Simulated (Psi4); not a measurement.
# HSE06/def2-SVPD run of CH2Br2 (SMILES BrCBr)

Aim: the vertical electron affinity of CH2Br2 at HSE06/def2-SVPD, from 2 runs. 

The results are computed with Psi4 1.11.

**The experiment to reproduce.**

From NIST CCCBDB, for the gas: dipole moment 1.43 D.

The results are compared with them further down.

## (1) The system as given

CH2Br2 has 5 atoms, charge 0, and is taken as a singlet. SMILES: `BrCBr`. The shape is that of a PBE0-D4/def2-TZVP optimisation.

Bond lengths: Br1–C2 1.922 Å, C2–Br3 1.922 Å, C2–H4 1.084 Å, C2–H5 1.084 Å. Angles: Br1–C2–Br3 113.8°, Br1–C2–H4 107.8°, Br1–C2–H5 107.8°, Br3–C2–H4 107.8°, Br3–C2–H5 107.8°, H4–C2–H5 112.1°.

## (2) Energy and forces at HSE06/def2-SVPD

Contents of input.inp:

```
memory 2200 MB

molecule {
  0 1
  Br    -0.582370    -0.873340     1.500320
  C     -0.105050     0.124070    -0.071970
  Br     1.613500    -0.344140    -0.794330
  H     -0.075830     1.173320     0.198040
  H     -0.850250    -0.079900    -0.832070
  units angstrom
  symmetry c1
  no_reorient
  no_com
}

set {
  basis def2-SVPD
  puream true
  e_convergence 1e-09
  d_convergence 1e-08
  scf_type pk
  dft_radial_points 99
  dft_spherical_points 590
}

e, wfn = gradient("hse06", return_wfn=True)
oeprop(wfn, "DIPOLE", "LOWDIN_CHARGES", "MAYER_INDICES", title="HSE06")
```

Launch:

```
$ psi4 -n 1 input.inp input.out
```

input.out:

```text
[...]
  Running in c1 symmetry.
[...]
  Nuclear repulsion =  353.005280586444883
[...]
  Multiplicity = 1
[...]
  Nalpha       = 39
  Nbeta        = 39
[...]
    Number of basis functions: 118
[...]
   @RKS iter   1: -5185.73680342509306   -2.49356e+00   1.59664e-02 ADIIS/DIIS
[...]
   @RKS iter  10: -5186.29092111641330   -2.72848e-11   3.92201e-09 DIIS
[...]
    Orbital Energies [Eh]
    ---------------------
    Doubly Occupied:
       1A   -483.207129     2A   -483.207111     3A    -62.630785
       4A    -62.630771     5A    -56.413087     6A    -56.413072
       7A    -56.409343     8A    -56.409335     9A    -56.409213
      10A    -56.409204    11A    -10.336851    12A     -8.779480
      13A     -8.779467    14A     -6.591586    15A     -6.591578
      16A     -6.578435    17A     -6.578427    18A     -6.577965
      19A     -6.577956    20A     -2.674588    21A     -2.674568
      22A     -2.670906    23A     -2.670891    24A     -2.670526
      25A     -2.670517    26A     -2.659910    27A     -2.659908
      28A     -2.659902    29A     -2.659899    30A     -0.866180
      31A     -0.788852    32A     -0.661274    33A     -0.491811
      34A     -0.442821    35A     -0.423572    36A     -0.308846
[...]
  @RKS Final Energy: -5186.29092111641330
   => Energetics <=
    Nuclear Repulsion Energy =            353.0052805864448828
    One-Electron Energy =               -7919.8309481521318958
    Two-Electron Energy =                2523.6107424945575985
    DFT Exchange-Correlation Energy =    -143.0759960452841426
    Empirical Dispersion Energy =           0.0000000000000000
    VV10 Nonlocal Energy =                  0.0000000000000000
    Total Energy =                      -5186.2909211164133012
[...]
  -Total Gradient:
     Atom            X                  Y                   Z
    ------   -----------------  -----------------  -----------------
       1        0.000665073868     0.000856631898    -0.001541757644
       2       -0.003746203618     0.004440573463    -0.002589596463
       3       -0.001660595629     0.000303409168     0.000879364269
       4        0.000191879034    -0.006341395381    -0.001275612738
       5        0.004561132540     0.000727447085     0.004535339963
[...]
 Multipole Moments:
 ------------------------------------------------------------------------------------
     Multipole            Electronic (a.u.)      Nuclear  (a.u.)        Total (a.u.)
 ------------------------------------------------------------------------------------
 L = 1.  Multiply by 2.5417464519 to convert [e a0] to [Debye]
 Dipole X            :        -65.5950737           65.2582335           -0.3368402
 Dipole Y            :         77.4494361          -77.0516175            0.3978186
 Dipole Z            :        -44.9110577           44.6803066           -0.2307512
 Magnitude           :                                                    0.5700588
[...]
```

It took 35 s on 1 thread of Intel Xeon 6975P-C (Granite Rapids), shared host; peak memory 0.87 GiB.

## (3) The doublet anion: the energy at UHSE06/def2-SVPD

Contents of input.inp:

```
memory 2200 MB

molecule system {
  -1 2
  Br
  C 1 R2
  Br 2 R3 1 A3
  H 2 R4 3 A4 1 D4
  H 2 R5 4 A5 3 D5

  R2 = 1.922175
  R3 = 1.922092
  A3 = 113.76819
  R4 = 1.083829
  A4 = 107.77884
  D4 = 119.4386
  R5 = 1.083826
  A5 = 112.05163
  D5 = -118.41518
  symmetry c1
}

set {
  reference uks
  puream true
  e_convergence 1e-09
  d_convergence 1e-08
  scf_type pk
  dft_radial_points 99
  dft_spherical_points 590
  maxiter 100
}

energy_value, wavefunction = energy("hse06/def2-SVPD", return_wfn=True)
oeprop(wavefunction, "QUADRUPOLE", "LOWDIN_CHARGES", "DIPOLE")
print_variables()
```

Launch:

```
$ psi4 -i input.inp -o input.out -n 1
```

input.out:

```text
[...]
  Running in c1 symmetry.
[...]
  Nuclear repulsion =  353.005302791344604
[...]
  Multiplicity = 2
[...]
  Nalpha       = 40
  Nbeta        = 39
[...]
    Number of basis functions: 118
[...]
   @UKS iter   1: -5185.50769242925162   -2.26445e+00   1.68008e-02 DIIS/ADIIS
[...]
   @UKS iter  14: -5186.27388186005646   -1.18234e-11   5.54505e-09 DIIS
[...]
   @S^2 Observed:                7.528159303E-01
[...]
    Orbital Energies [Eh]
    ---------------------
    Alpha Occupied:
       1A   -483.010008     2A   -483.009983     3A    -62.433250
       4A    -62.433227     5A    -56.215166     6A    -56.215144
       7A    -56.212059     8A    -56.212040     9A    -56.212013
      10A    -56.211993    11A    -10.108595    12A     -8.582180
      13A     -8.582158    14A     -6.392467    15A     -6.392447
      16A     -6.381933    17A     -6.381914    18A     -6.381765
      19A     -6.381746    20A     -2.475905    21A     -2.475879
      22A     -2.472663    23A     -2.472636    24A     -2.472510
      25A     -2.472489    26A     -2.464164    27A     -2.464162
      28A     -2.464145    29A     -2.464143    30A     -0.670434
      31A     -0.595336    32A     -0.470580    33A     -0.297952
      34A     -0.253119    35A     -0.229742    36A     -0.123105
[...]
  @UKS Final Energy: -5186.27388186005646
   => Energetics <=
    Nuclear Repulsion Energy =            353.0053027913446044
    One-Electron Energy =               -7935.1613612973915224
    Two-Electron Energy =                2539.1423197287736002
    DFT Exchange-Correlation Energy =    -143.2601430827826334
    Empirical Dispersion Energy =           0.0000000000000000
    VV10 Nonlocal Energy =                  0.0000000000000000
    Total Energy =                      -5186.2738818600564628
  UHF NO Occupations:
  HONO-2 :   38  A 1.9995783
  HONO-1 :   39  A 1.9991824
[...]
 Multipole Moments:
 ------------------------------------------------------------------------------------
     Multipole            Electronic (a.u.)      Nuclear  (a.u.)        Total (a.u.)
 ------------------------------------------------------------------------------------
 L = 1.  Multiply by 2.5417464519 to convert [e a0] to [Debye]
 Dipole X            :          0.0000067           -0.0000071           -0.0000004
 Dipole Y            :         -3.3617872            3.7637931            0.4020059
 Dipole Z            :         -2.1923613            2.4550715            0.2627103
 Magnitude           :                                                    0.4802347
 L = 2.  Multiply by 1.3450342976 to convert [e a0^2] to [Debye ang]
 Quadrupole XX       :        -43.6734061            5.7697943          -37.9036118
 Quadrupole XY       :          0.0000267           -0.0000252            0.0000015
[...]
```

Run time: 40 s. Hardware: 1 thread of Intel Xeon 6975P-C (Granite Rapids), shared host; peak memory 0.87 GiB.

## (4) Summary of results

Level: HSE06/def2-SVPD.

| quantity | value |
| --- | --- |
| singlet CH2Br2: total energy | -5186.29092 Eh |
| singlet CH2Br2: dipole moment | 1.45 D |
| singlet CH2Br2: HOMO energy | -7.83 eV |
| singlet CH2Br2: LUMO energy | -1.54 eV |
| singlet CH2Br2: HOMO–LUMO gap | 6.29 eV |
| singlet CH2Br2: largest force on an atom | 0.333 eV/Å |
| doublet anion: total energy | -5186.27388 Eh |
| doublet anion: HOMO energy (highest over α and β) | 2.32 eV |
| doublet anion: LUMO energy (lowest over α and β) | 3.32 eV |
| doublet anion: ⟨S²⟩ | 0.753 |
| vertical electron affinity (to the doublet anion) | -0.464 eV |

The anion lies 0.46 eV (44.7 kJ/mol) above the neutral: the electron isn't bound at this level, and such a value depends on the basis. The largest force (singlet CH2Br2) is 0.33 eV/Å: the shape isn't a stationary point for this species at this level. With no_com the log's rotational constants are taken about the origin, not the centre of mass, so they aren't the molecule's. At HSE06/def2-SVPD: Experiment gives 1.43 D for the dipole moment (NIST CCCBDB), so the computed value is 0.02 D (1.3 %) too high. The HOMO (doublet anion) lies at positive energy, 2.32 eV, from the functional's self-interaction, a short basis or an electron that isn't bound; only total energies against the neutral tell.
